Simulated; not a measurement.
# FGeH₆NSi₂: a few dozen steps of dynamics

What does FGeH₆NSi₂ do in its first 50 fs at constant energy, with the temperature set to 1000 K?

The runs use an electronic-structure code, Gaussian basis; r2SCAN/6-31G*.

## Step 1: The relaxed structure

The structure was relaxed beforehand with PBE0-D4 in a triple-zeta def2 set.

SMILES `[F][Ge][N]([SiH3])[SiH3]`, 11 atoms, charge 0, spin multiplicity 1.

Atoms are counted from 1 here; the program's logs count them from 0.

Bond lengths: F1–Ge2 1.772 Å, Ge2–N3 1.842 Å, N3–Si4 1.740 Å, N3–Si5 1.755 Å, Si4–H6 1.490 Å, Si4–H7 1.486 Å, Si4–H8 1.486 Å, Si5–H9 1.482 Å, Si5–H10 1.490 Å, Si5–H11 1.482 Å. Angles: F1–Ge2–N3 94.4°, Ge2–N3–Si4 119.4°, Ge2–N3–Si5 120.9°, Si4–N3–Si5 119.7°, N3–Si4–H6 107.0°, N3–Si4–H7 111.4°, N3–Si4–H8 111.4°, H6–Si4–H7 109.2°, H6–Si4–H8 109.2°, H7–Si4–H8 108.6°, N3–Si5–H9 111.6°, N3–Si5–H10 106.0°, N3–Si5–H11 111.6°, H9–Si5–H10 108.6°, H9–Si5–H11 110.3°, H10–Si5–H11 108.6°.

Coordinates:

```
F    -2.48164    1.41570    0.49797
Ge   -0.91019    2.08359    0.02250
N    -0.06914    0.44561   -0.02591
Si    1.61594    0.36194   -0.45082
Si   -0.94375   -1.02816    0.35163
H     2.07054    1.75641   -0.71080
H     2.42434   -0.21765    0.65271
H     1.82642   -0.45648   -1.67273
H    -1.44820   -1.02087    1.74502
H     0.03983   -2.13858    0.20795
H    -2.05885   -1.25860   -0.59671
```

## Step 2: The run

File in.yaml:

```yaml
crystal:
  periodic: [false, false, false]
  atoms:
    - {symbol: F, position_ang: [-2.481642, 1.415698, 0.497966]}
    - {symbol: Ge, position_ang: [-0.910191, 2.083592, 0.022495]}
    - {symbol: N, position_ang: [-0.069144, 0.445607, -0.025912]}
    - {symbol: Si, position_ang: [1.615943, 0.361943, -0.450823]}
    - {symbol: Si, position_ang: [-0.943749, -1.028160, 0.351633]}
    - {symbol: H, position_ang: [2.070541, 1.756412, -0.710798]}
    - {symbol: H, position_ang: [2.424337, -0.217655, 0.652707]}
    - {symbol: H, position_ang: [1.826422, -0.456481, -1.672727]}
    - {symbol: H, position_ang: [-1.448202, -1.020872, 1.745023]}
    - {symbol: H, position_ang: [0.039834, -2.138582, 0.207949]}
    - {symbol: H, position_ang: [-2.058847, -1.258602, -0.596712]}
basis:
  gaussian: {orbitals: "6-31G*"}
hamiltonian: {xc: {name: r2SCAN}}
md: {timestep: 1 fs, n_steps: 50, ensemble: nve, temperature: 1000, initial_velocities: maxwell_boltzmann, seed: 440}
```

Run with:

```bash
$ dft run in.yaml --threads 4 --pin off --events-out ev --progress --plain --max-ram 11315MiB
```

Output:

```text
Functional definition: r2SCAN
  name "r2SCAN"
  cite "Furness, Kaplan, Ning, Perdew & Sun, J. Phys. Chem. Lett. 11, 8208 (2020) doi:10.1021/acs.jpclett.0c02405"
  cite "Furness, Kaplan, Ning, Perdew & Sun, J. Phys. Chem. Lett. 11, 9248 (2020) doi:10.1021/acs.jpclett.0c03077"
  parent r2scan
  parameter k0 = 0.174
  parameter k1 = 0.065
  parameter a1 = 4.9479
  exchange = r2scan_x(k0 = k0, k1 = k1, a1 = a1)
  correlation = r2scan_c
1343 factors; their error is unknown
mean field evaluation 1: about -76558.6870 eV, gradient 6.9e1 eV
mean field evaluation 2: about -76503.1312 eV, gradient 1.5e2 eV
mean field evaluation 4: about -76567.1849 eV, gradient 2.0e1 eV
mean field evaluation 8: about -76567.9115 eV, gradient 2.8e-1 eV
mean field evaluation 16: about -76567.8243 eV, gradient 1.0e-4 eV
mean field -76567.82432136 eV, -2813.8156442745 hartree, gradient 9.1e-6 eV, S^2 0.000000; 0 other end points of the search recorded, 0 dependent functions left out
the calculation of the forces begins
reference -76567.82433463 eV, -2813.8156447623 hartree; 41, 41 occupied and 74, 74 virtual orbitals, 1343 factors
md step     0: t =     0.00 fs  T =  1000.0 K  F+E_penalty+E_count = -76567.82432136 eV  E_kin = 1.163340 eV  conserved = -76566.66098137 eV  (28 SCF iters)
these checks for a lower state are left out or cut short: starts, cluster_reference, orbital_swaps, neighbouring_geometries, increment
1343 factors; their error is unknown
mean field -76567.73180968 eV, -2813.8122445330 hartree, gradient 9.6e-6 eV, S^2 0.000000; 0 other end points of the search recorded, 0 dependent functions left out
the calculation of the forces begins
reference -76567.73182291 eV, -2813.8122450195 hartree; 41, 41 occupied and 74, 74 virtual orbitals, 1343 factors
md step     1: t =     1.00 fs  T =   926.3 K  F+E_penalty+E_count = -76567.73180968 eV  E_kin = 1.077636 eV  conserved = -76566.65417414 eV  (30 SCF iters)
these checks for a lower state are left out or cut short: starts, cluster_reference, orbital_swaps, neighbouring_geometries, increment
1343 factors; their error is unknown
mean field evaluation 32: about -76567.5190 eV, gradient 2.7e-5 eV
mean field -76567.51904490 eV, -2813.8044255716 hartree, gradient 2.7e-5 eV, S^2 0.000000; 0 other end points of the search recorded, 0 dependent functions left out
the calculation of the forces begins
reference -76567.51905813 eV, -2813.8044260580 hartree; 41, 41 occupied and 74, 74 virtual orbitals, 1343 factors
md step     2: t =     2.00 fs  T =   749.7 K  F+E_penalty+E_count = -76567.51904490 eV  E_kin = 0.872099 eV  conserved = -76566.64694545 eV  (29 SCF iters)
[... from here on, the SCF cycles and remarks between the steps are left out ...]
md step     3: t =     3.00 fs  T =   558.2 K  F+E_penalty+E_count = -76567.29154858 eV  E_kin = 0.649319 eV  conserved = -76566.64222954 eV  (30 SCF iters)
md step     4: t =     4.00 fs  T =   413.7 K  F+E_penalty+E_count = -76567.12196472 eV  E_kin = 0.481314 eV  conserved = -76566.64065119 eV  (31 SCF iters)
md step     5: t =     5.00 fs  T =   340.0 K  F+E_penalty+E_count = -76567.03675621 eV  E_kin = 0.395503 eV  conserved = -76566.64125332 eV  (31 SCF iters)
md step     6: t =     6.00 fs  T =   331.1 K  F+E_penalty+E_count = -76567.02803558 eV  E_kin = 0.385237 eV  conserved = -76566.64279864 eV  (31 SCF iters)
md step     7: t =     7.00 fs  T =   366.3 K  F+E_penalty+E_count = -76567.07121527 eV  E_kin = 0.426188 eV  conserved = -76566.64502766 eV  (31 SCF iters)
md step     8: t =     8.00 fs  T =   414.4 K  F+E_penalty+E_count = -76567.13061106 eV  E_kin = 0.482136 eV  conserved = -76566.64847459 eV  (31 SCF iters)
md step     9: t =     9.00 fs  T =   431.8 K  F+E_penalty+E_count = -76567.15527458 eV  E_kin = 0.502287 eV  conserved = -76566.65298803 eV  (30 SCF iters)
md step    10: t =    10.00 fs  T =   372.1 K  F+E_penalty+E_count = -76567.08786806 eV  E_kin = 0.432854 eV  conserved = -76566.65501387 eV  (30 SCF iters)
md step    11: t =    11.00 fs  T =   237.5 K  F+E_penalty+E_count = -76566.92346031 eV  E_kin = 0.276243 eV  conserved = -76566.64721772 eV  (30 SCF iters)
md step    12: t =    12.00 fs  T =   143.8 K  F+E_penalty+E_count = -76566.80080754 eV  E_kin = 0.167325 eV  conserved = -76566.63348219 eV  (31 SCF iters)
md step    13: t =    13.00 fs  T =   238.5 K  F+E_penalty+E_count = -76566.91445360 eV  E_kin = 0.277450 eV  conserved = -76566.63700343 eV  (31 SCF iters)
md step    14: t =    14.00 fs  T =   480.5 K  F+E_penalty+E_count = -76567.21306736 eV  E_kin = 0.559023 eV  conserved = -76566.65404416 eV  (31 SCF iters)
md step    15: t =    15.00 fs  T =   677.9 K  F+E_penalty+E_count = -76567.44905008 eV  E_kin = 0.788645 eV  conserved = -76566.66040534 eV  (30 SCF iters)
md step    16: t =    16.00 fs  T =   728.2 K  F+E_penalty+E_count = -76567.50241317 eV  E_kin = 0.847091 eV  conserved = -76566.65532228 eV  (30 SCF iters)
md step    17: t =    17.00 fs  T =   668.6 K  F+E_penalty+E_count = -76567.42592758 eV  E_kin = 0.777800 eV  conserved = -76566.64812767 eV  (30 SCF iters)
md step    18: t =    18.00 fs  T =   580.9 K  F+E_penalty+E_count = -76567.31954049 eV  E_kin = 0.675786 eV  conserved = -76566.64375469 eV  (29 SCF iters)
md step    19: t =    19.00 fs  T =   521.6 K  F+E_penalty+E_count = -76567.24951974 eV  E_kin = 0.606855 eV  conserved = -76566.64266479 eV  (31 SCF iters)
md step    20: t =    20.00 fs  T =   508.5 K  F+E_penalty+E_count = -76567.23489901 eV  E_kin = 0.591592 eV  conserved = -76566.64330677 eV  (31 SCF iters)
md step    21: t =    21.00 fs  T =   535.2 K  F+E_penalty+E_count = -76567.26703557 eV  E_kin = 0.622652 eV  conserved = -76566.64438355 eV  (30 SCF iters)
md step    22: t =    22.00 fs  T =   586.9 K  F+E_penalty+E_count = -76567.32846808 eV  E_kin = 0.682707 eV  conserved = -76566.64576148 eV  (30 SCF iters)
md step    23: t =    23.00 fs  T =   643.4 K  F+E_penalty+E_count = -76567.39648962 eV  E_kin = 0.748506 eV  conserved = -76566.64798371 eV  (30 SCF iters)
md step    24: t =    24.00 fs  T =   675.4 K  F+E_penalty+E_count = -76567.43718897 eV  E_kin = 0.785745 eV  conserved = -76566.65144355 eV  (30 SCF iters)
md step    25: t =    25.00 fs  T =   643.3 K  F+E_penalty+E_count = -76567.40334715 eV  E_kin = 0.748420 eV  conserved = -76566.65492758 eV  (30 SCF iters)
md step    26: t =    26.00 fs  T =   521.2 K  F+E_penalty+E_count = -76567.25942730 eV  E_kin = 0.606278 eV  conserved = -76566.65314978 eV  (30 SCF iters)
md step    27: t =    27.00 fs  T =   359.2 K  F+E_penalty+E_count = -76567.05926436 eV  E_kin = 0.417911 eV  conserved = -76566.64135326 eV  (31 SCF iters)
md step    28: t =    28.00 fs  T =   302.6 K  F+E_penalty+E_count = -76566.98588016 eV  E_kin = 0.352004 eV  conserved = -76566.63387586 eV  (30 SCF iters)
md step    29: t =    29.00 fs  T =   423.6 K  F+E_penalty+E_count = -76567.13896867 eV  E_kin = 0.492826 eV  conserved = -76566.64614250 eV  (31 SCF iters)
md step    30: t =    30.00 fs  T =   592.4 K  F+E_penalty+E_count = -76567.34753946 eV  E_kin = 0.689145 eV  conserved = -76566.65839404 eV  (30 SCF iters)
md step    31: t =    31.00 fs  T =   655.6 K  F+E_penalty+E_count = -76567.41976958 eV  E_kin = 0.762715 eV  conserved = -76566.65705468 eV  (30 SCF iters)
md step    32: t =    32.00 fs  T =   600.2 K  F+E_penalty+E_count = -76567.34812785 eV  E_kin = 0.698255 eV  conserved = -76566.64987267 eV  (30 SCF iters)
md step    33: t =    33.00 fs  T =   498.7 K  F+E_penalty+E_count = -76567.22479720 eV  E_kin = 0.580201 eV  conserved = -76566.64459630 eV  (30 SCF iters)
md step    34: t =    34.00 fs  T =   415.4 K  F+E_penalty+E_count = -76567.12610467 eV  E_kin = 0.483210 eV  conserved = -76566.64289476 eV  (31 SCF iters)
md step    35: t =    35.00 fs  T =   374.8 K  F+E_penalty+E_count = -76567.07925988 eV  E_kin = 0.436010 eV  conserved = -76566.64325032 eV  (31 SCF iters)
md step    36: t =    36.00 fs  T =   374.7 K  F+E_penalty+E_count = -76567.08001084 eV  E_kin = 0.435957 eV  conserved = -76566.64405408 eV  (31 SCF iters)
md step    37: t =    37.00 fs  T =   404.7 K  F+E_penalty+E_count = -76567.11560328 eV  E_kin = 0.470769 eV  conserved = -76566.64483469 eV  (31 SCF iters)
md step    38: t =    38.00 fs  T =   453.1 K  F+E_penalty+E_count = -76567.17298566 eV  E_kin = 0.527056 eV  conserved = -76566.64593008 eV  (29 SCF iters)
md step    39: t =    39.00 fs  T =   504.4 K  F+E_penalty+E_count = -76567.23488952 eV  E_kin = 0.586811 eV  conserved = -76566.64807826 eV  (31 SCF iters)
md step    40: t =    40.00 fs  T =   531.6 K  F+E_penalty+E_count = -76567.27027199 eV  E_kin = 0.618376 eV  conserved = -76566.65189621 eV  (30 SCF iters)
md step    41: t =    41.00 fs  T =   494.5 K  F+E_penalty+E_count = -76567.23043533 eV  E_kin = 0.575234 eV  conserved = -76566.65520095 eV  (30 SCF iters)
md step    42: t =    42.00 fs  T =   377.7 K  F+E_penalty+E_count = -76567.08970639 eV  E_kin = 0.439369 eV  conserved = -76566.65033707 eV  (30 SCF iters)
md step    43: t =    43.00 fs  T =   265.3 K  F+E_penalty+E_count = -76566.94597305 eV  E_kin = 0.308623 eV  conserved = -76566.63734963 eV  (30 SCF iters)
md step    44: t =    44.00 fs  T =   298.0 K  F+E_penalty+E_count = -76566.98499020 eV  E_kin = 0.346730 eV  conserved = -76566.63826010 eV  (31 SCF iters)
md step    45: t =    45.00 fs  T =   463.2 K  F+E_penalty+E_count = -76567.19207002 eV  E_kin = 0.538900 eV  conserved = -76566.65316981 eV  (31 SCF iters)
md step    46: t =    46.00 fs  T =   598.9 K  F+E_penalty+E_count = -76567.35475631 eV  E_kin = 0.696704 eV  conserved = -76566.65805280 eV  (30 SCF iters)
md step    47: t =    47.00 fs  T =   622.5 K  F+E_penalty+E_count = -76567.37649933 eV  E_kin = 0.724173 eV  conserved = -76566.65232601 eV  (30 SCF iters)
md step    48: t =    48.00 fs  T =   577.3 K  F+E_penalty+E_count = -76567.31804298 eV  E_kin = 0.671618 eV  conserved = -76566.64642470 eV  (30 SCF iters)
md step    49: t =    49.00 fs  T =   528.6 K  F+E_penalty+E_count = -76567.25924473 eV  E_kin = 0.614988 eV  conserved = -76566.64425697 eV  (30 SCF iters)
these checks for a lower state are left out or cut short: starts, cluster_reference, orbital_swaps, neighbouring_geometries, increment
1343 factors; their error is unknown
mean field -76567.23279988 eV, -2813.7939062610 hartree, gradient 1.1e-5 eV, S^2 0.000000; 0 other end points of the search recorded, 0 dependent functions left out
the calculation of the forces begins
reference -76567.23281331 eV, -2813.7939067546 hartree; 41, 41 occupied and 74, 74 virtual orbitals, 1343 factors
1343 factors; their error is unknown
mean field evaluation 416: about -76567.3168 eV, gradient 1.2e0 eV
mean field -76567.23279988 eV, -2813.7939062610 hartree, gradient 1.1e-5 eV, S^2 0.000000; 1 other end points of the search recorded, 0 dependent functions left out
the calculation of the forces begins
reference -76567.23281331 eV, -2813.7939067546 hartree; 41, 41 occupied and 74, 74 virtual orbitals, 1343 factors
md step    50: t =    50.00 fs  T =   505.8 K  F+E_penalty+E_count = -76567.23279988 eV  E_kin = 0.588435 eV  conserved = -76566.64436497 eV  (29 SCF iters)
Total energy: -76567.23281331 eV, -2813.7939067546 hartree
Atom 0 at    -2.490142     1.460505     0.534418 Å, force     0.355511     0.089781    -0.110925 eV/Å
Atom 1 at    -0.904968     2.087664    -0.003213 Å, force    -0.254834    -0.580950     0.250915 eV/Å
Atom 2 at    -0.059061     0.403667     0.027761 Å, force    -0.146981    -0.143547     0.277095 eV/Å
Atom 3 at     1.647188     0.421120    -0.452917 Å, force    -0.307000    -1.579480    -0.003226 eV/Å
Atom 4 at    -0.982508    -1.093388     0.368204 Å, force     0.706050    -1.467449    -1.034784 eV/Å
Atom 5 at     2.051810     1.812750    -0.271297 Å, force     0.271377     0.529816    -0.361936 eV/Å
Atom 6 at     2.554470    -0.424380     0.421279 Å, force    -0.399049     0.301945    -0.133186 eV/Å
Atom 7 at     1.754906    -0.217926    -1.838369 Å, force     0.134828     0.633380     0.467019 eV/Å
Atom 8 at    -1.520028    -1.305585     1.741644 Å, force     0.236753     0.326996     0.054126 eV/Å
Atom 9 at     0.096365    -2.420373     0.135733 Å, force    -1.589686     1.989531     0.162170 eV/Å
Atom 10 at    -2.230367    -1.166775    -0.547438 Å, force     0.993030    -0.100023     0.432731 eV/Å
Dipole moment:     0.293649     0.213620    -0.095165 e Å
```

Run time: 2.7 min. Hardware: 4 threads of Arm Neoverse V1, shared host.

## Step 3: The trajectory

One row in 4; energies are counted from the first frame:

| time (fs) | T (K) | potential (meV) | conserved (meV) | Si5–H10 (Å) |
| --- | --- | --- | --- | --- |
| 0.0 | 1000 | 0.0 | 0.00 | 1.490 |
| 4.0 | 414 | 702.4 | 20.33 | 1.734 |
| 8.0 | 414 | 693.7 | 12.51 | 1.606 |
| 12.0 | 144 | 1023.5 | 27.50 | 1.315 |
| 16.0 | 728 | 321.9 | 5.66 | 1.535 |
| 20.0 | 509 | 589.4 | 17.67 | 1.742 |
| 24.0 | 675 | 387.1 | 9.54 | 1.571 |
| 28.0 | 303 | 838.4 | 27.10 | 1.312 |
| 32.0 | 600 | 476.2 | 11.11 | 1.574 |
| 36.0 | 375 | 744.3 | 16.93 | 1.742 |
| 40.0 | 532 | 554.0 | 9.08 | 1.531 |
| 44.0 | 298 | 839.3 | 22.72 | 1.314 |
| 48.0 | 577 | 506.3 | 14.56 | 1.612 |

Positions (Å) and forces (eV/Å) at 50.0 fs:

```xyz
11

F    -2.490    1.461    0.534    0.356    0.090   -0.111
Ge   -0.905    2.088   -0.003   -0.255   -0.581    0.251
N    -0.059    0.404    0.028   -0.147   -0.144    0.277
Si    1.647    0.421   -0.453   -0.307   -1.579   -0.003
Si   -0.983   -1.093    0.368    0.706   -1.467   -1.035
H     2.052    1.813   -0.271    0.271    0.530   -0.362
H     2.554   -0.424    0.421   -0.399    0.302   -0.133
H     1.755   -0.218   -1.838    0.135    0.633    0.467
H    -1.520   -1.306    1.742    0.237    0.327    0.054
H     0.096   -2.420    0.136   -1.590    1.990    0.162
H    -2.230   -1.167   -0.547    0.993   -0.100    0.433
```

## Step 4: Outcome

```
                              quantity                          value
                                length             50 steps of 1.0 fs
     temperature, first and last frame                    1000, 506 K
              temperature, second half  mean 476 K, from 265 to 656 K
                swing of the potential                       1024 meV
largest change of the conserved energy                      27.50 meV
                      range of Si5–H10               1.312 to 1.742 Å
```

**Reading.** The temperature starts at 1000 K and ranges from 144 to 1000 K; in so small a system it swings widely. The conserved energy moves by 27.50 meV, 2.7 % of the potential's swing, so the step is short enough for this stretch. Si5–H10 swings most, by 0.43 Å; no bond breaks. A run of 50 fs gives no averages.
